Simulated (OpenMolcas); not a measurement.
# Ag⁵⁺ among point charges: CASSCF and CASPT2 levels and susceptibility

How does a field of 6 point charges split the states of Ag⁵⁺, and what χT follows?

Program: OpenMolcas 26.06. Level of theory: state-averaged CASSCF and CASPT2, spin-orbit coupling by RASSI with atomic mean-field integrals. These are calculated values, not measurements, unless marked.

**1. Starting point**

- Species: Ag⁵⁺ (silver, Z = 47, 42 electrons)
- Basis: ANO-RCC-VDZP [6s5p3d1f], 43 functions
- Scalar Hamiltonian: DKH2, point nucleus
- Inactive shells: 1s 2s 2p 3s 3p 3d 4s 4p
- Active space: 6 electrons in 5 orbitals (4d)
- Some configurations of this space: 4d⁶
- Orbitals: optimised for each spin and parity, averaged over all roots

Outer shells as boxes (Hund's rule):

4d6
```
4d [↑↓][↑ ][↑ ][↑ ][↑ ]
```

The ion sits among 6 point charges of -1 e arranged as an octahedron (Oh), 1.98 Å from the ion.

The work runs as a chain of OpenMolcas steps in one folder; each step below is one input file. Labels, J, g values, rates, χT and fits are worked out afterwards by a script from the matrices that RASSI stores. The input lists half of the charges; inversion (Group=XYZ) makes the rest.

**2. GATEWAY and SEWARD: basis and integrals**

a.inp reads:

```
&GATEWAY
Coord
1

Ag 0.0 0.0 0.0
Basis=ANO-RCC-VDZP
Group=XYZ
NoMove
AngMom=0.0 0.0 0.0
AMFI
XField
3 Angstrom 0
1.980000 0.000000 0.000000 -1.000000
0.000000 1.980000 0.000000 -1.000000
0.000000 0.000000 1.980000 -1.000000
&SEWARD
```

Launch:

```bash
$ OMP_NUM_THREADS=1 MOLCAS_MEM=1689 MOLCAS_PROJECT=a pymolcas a.inp > a.log
```

Log:

```text
Basis set label: AG.ANO-RCC...6S5P3D1F.

      Electronic valence basis set:
      ------------------
      Associated Effective Charge  47.000000 au
      Associated Actual Charge     47.000000 au
      Nuclear Model: Point charge

      Shell  nPrim  nBasis  Cartesian Spherical Contaminant
         s      21       6        X
         p      18       5        X
         d      13       3                 X
         f       6       1                 X
                  Relativistic Douglas-Kroll-Hess integrals:
                    - DKH order of Hamiltonian: 2
                    - DKH order of Properties : 0
                  Atomic mean-field integrals
```

**3. Reference wave functions, quintets of even parity, 5 roots**

a.inp reads:

```
&RASSCF
FileOrb=start.orb
Symmetry=1
Spin=5
nActEl=6 0 0
Inactive=9 9
Ras2=5 0
CIRoot=5 5 1
SDav=5
CIMx=300
Iter=120 100
PrWF=0.3
OrbListing=Nothing
MaxOrb=0
>>> COPY $Project.JobIph JOB001
```

start.orb holds the contracted functions of the basis, ordered by shell, or the orbitals of the step before.

Log, shortened:

```text
[...]
      Number of active orbitals                  5
[...]
      Spin quantum number                      2.0
[...]
      Active orbitals                            5   0
[...]
      Number of CSFs                             5
      Number of root(s) required                 5
[...]
      Convergence after  7 iterations
[...]
      Natural orbitals and occupation numbers for root  1
      sym 1:   1.000000   2.000000   1.000000   1.000000   1.000000
      Natural orbitals and occupation numbers for root  2
      sym 1:   2.000000   1.000000   1.000000   1.000000   1.000000
      Natural orbitals and occupation numbers for root  3
      sym 1:   1.000000   1.000000   1.000000   2.000000   1.000000
::    RASSCF root number  1 Total energy:  -5313.48442206
::    RASSCF root number  2 Total energy:  -5313.48442206
::    RASSCF root number  3 Total energy:  -5313.48442206
::    RASSCF root number  4 Total energy:  -5313.47278963
::    RASSCF root number  5 Total energy:  -5313.47278963
```

**4. Reference wave functions, triplets of even parity, 45 roots**

a.inp reads:

```
&RASSCF
FileOrb=start.orb
Symmetry=1
Spin=3
nActEl=6 0 0
Inactive=9 9
Ras2=5 0
CIRoot=45 45 1
SDav=45
CIMx=300
Iter=120 100
PrWF=0.3
OrbListing=Nothing
MaxOrb=0
>>> COPY $Project.JobIph JOB002
```

Launch:

```bash
$ OMP_NUM_THREADS=1 MOLCAS_MEM=1689 MOLCAS_PROJECT=a pymolcas a.inp > a.log
```

Log, shortened:

```text
[...]
      Number of active orbitals                  5
[...]
      Spin quantum number                      1.0
[...]
      Active orbitals                            5   0
[...]
      Number of CSFs                            45
      Number of root(s) required                45
[...]
      Convergence after  7 iterations
[...]
      Natural orbitals and occupation numbers for root  1
      sym 1:   1.352740   0.812858   1.547876   1.718458   0.568068
      Natural orbitals and occupation numbers for root  2
      sym 1:   1.636588   0.450507   1.716548   1.260634   0.935724
      Natural orbitals and occupation numbers for root  3
      sym 1:   1.600575   0.884420   1.717033   1.298831   0.499141
::    RASSCF root number  1 Total energy:  -5313.38488183
::    RASSCF root number  2 Total energy:  -5313.38488183
::    RASSCF root number  3 Total energy:  -5313.38488183
[...]
::    RASSCF root number 27 Total energy:  -5313.34431254
::    RASSCF root number 28 Total energy:  -5313.34347308
::    RASSCF root number 29 Total energy:  -5313.34347308
::    RASSCF root number 30 Total energy:  -5313.34347308
```

**5. CASSCF: singlets of even parity, 50 roots**

a.inp reads:

```
&RASSCF
FileOrb=start.orb
Symmetry=1
Spin=1
nActEl=6 0 0
Inactive=9 9
Ras2=5 0
CIRoot=50 50 1
SDav=50
CIMx=300
Iter=120 100
PrWF=0.3
OrbListing=Nothing
MaxOrb=0
>>> COPY $Project.JobIph JOB003
```

Log, shortened:

```text
[...]
      Number of active orbitals                  5
[...]
      Spin quantum number                      0.0
[...]
      Active orbitals                            5   0
[...]
      Number of CSFs                            50
      Number of root(s) required                50
[...]
      Convergence after  7 iterations
[...]
      Natural orbitals and occupation numbers for root  1
      sym 1:   1.856964   0.214553   1.856964   1.856964   0.214553
      Natural orbitals and occupation numbers for root  2
      sym 1:   0.962255   1.852394   1.898678   1.043924   0.242749
      Natural orbitals and occupation numbers for root  3
      sym 1:   1.794295   0.910868   1.901022   1.099808   0.294007
::    RASSCF root number  1 Total energy:  -5313.34168596
::    RASSCF root number  2 Total energy:  -5313.33539172
::    RASSCF root number  3 Total energy:  -5313.33539172
[...]
::    RASSCF root number 27 Total energy:  -5313.27053507
::    RASSCF root number 28 Total energy:  -5313.27053507
::    RASSCF root number 29 Total energy:  -5313.25034714
::    RASSCF root number 30 Total energy:  -5313.24806975
```

**6. RASSI: spin-orbit coupling between the states**

a.inp reads:

```
&RASSI
NrOfJobIphs=3 5 45 50
1 2 3 4 5
1 2 3 4 5 6 7 8 9 10 11 12 13 14 15 16 17 18 19 20 21 22 23 24 25 26 27
28 29 30 31 32 33 34 35 36 37 38 39 40 41 42 43 44 45
1 2 3 4 5 6 7 8 9 10 11 12 13 14 15 16 17 18 19 20 21 22 23 24 25 26 27
28 29 30 31 32 33 34 35 36 37 38 39 40 41 42 43 44 45 46 47 48 49 50
IphNames
JOB001
JOB002
JOB003
EJob
SpinOrbit
DIPRint=1.0
SOCoupling=1000.0
Subsets=2
Property=9
'ANGMOM' 1 'ANGMOM' 2 'ANGMOM' 3 'MLTPL  1' 1 'MLTPL  1' 2 'MLTPL  1' 3
'AMFI' 1 'AMFI' 2 'AMFI' 3
SOProperty=3
'ANGMOM' 1 'ANGMOM' 2 'ANGMOM' 3
```

Log:

```text
SPIN-FREE ENERGIES:
  (Shifted by EMIN (a.u.) =      -5313.4844220570)

 SF State       Relative EMIN(au)   Rel lowest level(eV)    D:o, cm**(-1)      L_eff

     1             0.0000000000        0.0000000000              0.0000         2.0
     2             0.0000000000        0.0000000000              0.0000         2.0
     3             0.0000000000        0.0000000000              0.0000         2.0
     4             0.0116324304        0.3165345565           2553.0234         2.0
     5             0.0116324304        0.3165345565           2553.0234         2.0
     6             0.0995402282        2.7086275960          21846.5549         4.7
     7             0.0995402282        2.7086275960          21846.5549         4.7
     8             0.0995402282        2.7086275960          21846.5549         4.7
     9             0.1035549121        2.8178727114          22727.6762         4.9
    10             0.1035549121        2.8178727114          22727.6762         4.9
    11             0.1035549121        2.8178727114          22727.6762         4.9
    12             0.1086796659        2.9573243671          23852.4296         4.6
    13             0.1086796659        2.9573243671          23852.4296         4.6
    14             0.1086796659        2.9573243671          23852.4296         4.6
    15             0.1117665581        3.0413229826          24529.9241         5.0
    16             0.1117665581        3.0413229826          24529.9241         5.0
    17             0.1194017294        3.2490865780          26205.6506         2.6
    18             0.1194017294        3.2490865780          26205.6506         2.6
    19             0.1194017294        3.2490865780          26205.6506         2.6
    20             0.1227991404        3.3415348405          26951.2961         3.5
    21             0.1227991404        3.3415348405          26951.2961         3.5
    22             0.1227991404        3.3415348405          26951.2961         3.5
    23             0.1268777813        3.4525203123          27846.4543         3.5
    24             0.1268777813        3.4525203123          27846.4543         3.5
    25             0.1268777813        3.4525203123          27846.4543         3.5
    26             0.1277125441        3.4752353663          28029.6635         3.0
    27             0.1300202180        3.5380303712          28536.1394         3.7
    28             0.1300202180        3.5380303712          28536.1394         3.7
    29             0.1300202180        3.5380303712          28536.1394         3.7
    30             0.1347701358        3.6672822193          29578.6259         4.0
    31             0.1347701358        3.6672822193          29578.6259         4.0
    32             0.1401095173        3.8125741928          30750.4847         4.0
    33             0.1409489813        3.8354171720          30934.7257         3.7
    34             0.1409489813        3.8354171720          30934.7257         3.7
    35             0.1409489813        3.8354171720          30934.7257         3.7
    51             0.1427360923        3.8840469387          31326.9512         5.3
    52             0.1490303323        4.0553219353          32708.3772         5.6
    53             0.1490303323        4.0553219353          32708.3772         5.6
    54             0.1490303323        4.0553219353          32708.3772         5.6
    55             0.1549984400        4.2177224179          34018.2255         6.0
Eigenvalues of complex Hamiltonian:
   -----------------------------------
  (Shifted by EMIN (a.u.) =      -5313.4844220570)

 SO State       Relative EMIN(au)   Rel lowest level(eV)    D:o, cm**(-1)     J-value

     1            -0.0131300536        0.0000000000              0.0000         3.2
     2            -0.0131300536        0.0000000000              0.0000         3.0
     3            -0.0131300536        0.0000000000              0.0000         3.3
     4            -0.0112968641        0.0498836287            402.3386         3.2
     5            -0.0112968641        0.0498836287            402.3386         3.1
     6            -0.0106235029        0.0682067195            550.1243         3.6
     7            -0.0106235029        0.0682067195            550.1243         1.6
     8            -0.0106235029        0.0682067195            550.1243         3.6
     9            -0.0093372922        0.1032062952            832.4149         3.1
    10            -0.0009370095        0.3317896315           2676.0639         2.0
    11            -0.0009370095        0.3317896315           2676.0639         2.9
    12            -0.0009370095        0.3317896315           2676.0639         2.0
    13             0.0010634974        0.3862261982           3115.1244         2.2
    14             0.0010634974        0.3862261982           3115.1244         2.0
    15             0.0010634974        0.3862261982           3115.1244         2.2
    16             0.0094852462        0.6153936585           4963.4846         2.4
    17             0.0113838150        0.6670563467           5380.1723         2.0
    18             0.0113838150        0.6670563467           5380.1723         2.0
    19             0.0113838150        0.6670563467           5380.1723         1.6
    20             0.0125264256        0.6981483652           5630.9463         1.4
    21             0.0125264256        0.6981483652           5630.9463         2.0
    22             0.0153783345        0.7757527587           6256.8680         1.1
    23             0.0153783345        0.7757527587           6256.8680         1.0
    24             0.0153783345        0.7757527587           6256.8680         1.0
    25             0.0171988947        0.8252927260           6656.4347         0.5
    26             0.0872932943        2.7326585080          22040.3773         3.4
    27             0.0891150178        2.7822301294          22440.1994         3.2
    28             0.0891150178        2.7822301294          22440.1994         4.2
    29             0.0912786311        2.8411050474          22915.0576         4.6
    30             0.0912786311        2.8411050474          22915.0576         4.6
    31             0.0912786311        2.8411050474          22915.0576         2.6
    32             0.0913158358        2.8421174387          22923.2231         2.4
    33             0.0913158358        2.8421174387          22923.2231         3.9
    34             0.0913158358        2.8421174387          22923.2231         3.9
    35             0.0958605246        2.9657847196          23920.6670         4.8
    36             0.0968615673        2.9930244790          24140.3704         4.3
    37             0.0968615673        2.9930244790          24140.3704         3.7
    38             0.0970851252        2.9991078000          24189.4357         4.3
    39             0.0970851252        2.9991078000          24189.4357         4.3
    40             0.0970851252        2.9991078000          24189.4357         4.1
    41             0.0973256307        3.0056522890          24242.2206         3.9
Weights of the five most important spin-orbit-free states for each spin-orbit state.

 SO State  Total energy (au)           Spin-free states, spin, and weights
 -------------------------------------------------------------------------------------------------------
    1        -0.013130       1 2.0  0.3157    2 2.0  0.2966    3 2.0  0.2916    4 2.0  0.0426    5 2.0  0.0275
    2        -0.013130       3 2.0  0.3256    2 2.0  0.3037    1 2.0  0.2747    5 2.0  0.0588   26 1.0  0.0124
    3        -0.013130       1 2.0  0.3135    2 2.0  0.3037    3 2.0  0.2868    4 2.0  0.0512    5 2.0  0.0188
    4        -0.011297       3 2.0  0.4790    2 2.0  0.2314    4 2.0  0.0977    5 2.0  0.0977    1 2.0  0.0646
    5        -0.011297       1 2.0  0.4520    2 2.0  0.2852    5 2.0  0.0977    4 2.0  0.0977    3 2.0  0.0377
    6        -0.010624       3 2.0  0.6748    5 2.0  0.1231    4 2.0  0.1174    2 2.0  0.0378    1 2.0  0.0172
    7        -0.010624       2 2.0  0.6862    5 2.0  0.2216    3 2.0  0.0383    4 2.0  0.0190    1 2.0  0.0054
    8        -0.010624       1 2.0  0.7072    4 2.0  0.2245    3 2.0  0.0168    5 2.0  0.0161    2 2.0  0.0059
    9        -0.009337       1 2.0  0.2005    2 2.0  0.2005    3 2.0  0.2005    5 2.0  0.1829    4 2.0  0.1829
   10        -0.000937       2 2.0  0.4319    1 2.0  0.2428    3 2.0  0.2297    4 2.0  0.0552    5 2.0  0.0248
   11        -0.000937       1 2.0  0.4463    3 2.0  0.4345    5 2.0  0.0731    2 2.0  0.0236    4 2.0  0.0069
   12        -0.000937       2 2.0  0.4489    3 2.0  0.2402    1 2.0  0.2153    4 2.0  0.0579    5 2.0  0.0221
```

Time for these steps: 16 s (1 thread of Intel Xeon 6975P-C (Granite Rapids), shared host).

Spin-free states, with their symmetry labels:

```tsv
state	degeneracy	E (cm-1)	free-ion L (%)
5T2	3	0	D (100)
5E	2	2553	D (100)
3T1	3	21847	H (84)
3T2	3	22728	H (93)
3T1	3	23852	H (74)
3E	2	24530	H (97)
3T1	3	26206	P (69)
3T2	3	26951	F (57)
3T1	3	27846	F (55)
3A2	1	28030	F (100)
3T2	3	28536	G (62)
3E	2	29579	G (96)
3A1	1	30750	G (100)
3T1	3	30935	G (73)
1A1	1	31327	I (63)
1T1	3	32708	I (79)
1T2	3	34018	I (98)
1E	2	35626	I (56)
1A2	1	35977	I (100)
1T2	3	36200	I (92)
1A1	1	36310	G (57)
3T2	3	36669	D (99)
1T1	3	37008	G (79)
1E	2	37845	G (56)
```

With spin-orbit coupling:

```
E (cm-1)  Degeneracy  Label  2S+1
     0.0           3     T2     5
   402.3           2      E     5
   550.1           3     T1     5
   832.4           1     A1     5
    2676           3     T1     5
    3115           3     T2     5
    4963           1     A2     5
    5380           3     T2     5
    5631           2      E     5
    6257           3     T1     5
    6656           1     A1     5
   22040           1     A1     3
   22440           2      E     3
   22915           3     T2     3
   22923           3     T1     3
   23921           1     A2     3
   24140           2      E     3
   24189           3     T2     3
   24242           3     T1     3
   24898           2      E     3
   25150           3     T2     3
   25345           3     T1     3
   25445           3     T2     3
   25555           3     T1     3
```

The table of states holds 24 of 43 computed; the rest, higher up, is left out.

Powder χT (cm³ K/mol): 3.60 at 2 K, 3.62 at 5 K, 3.65 at 10 K, 3.71 at 20 K, 3.88 at 50 K, 4.17 at 100 K, 4.43 at 150 K, 4.65 at 200 K, 4.81 at 250 K, 4.93 at 300 K.

Orbitals of the lowest block (energies include the constant potential of the surroundings):

```tsv
shell	space	energy (hartree)	mean occupation	⟨r²⟩ (bohr²)
1s	inactive	-943.2055	2.000	0.00127
2s	inactive	-143.1168	2.000	0.0213
2p	inactive	-128.3408	6.000	0.0169
3s	inactive	-28.6082	2.000	0.154
3p	inactive	-23.6172	6.000	0.155
3d	inactive	-15.7187	10.000	0.141
4s	inactive	-5.4008	2.000	0.939
4p	inactive	-3.8140	6.000	1.07
4d	RAS2		6.000	1.58
```

[end of part 1 of 2]
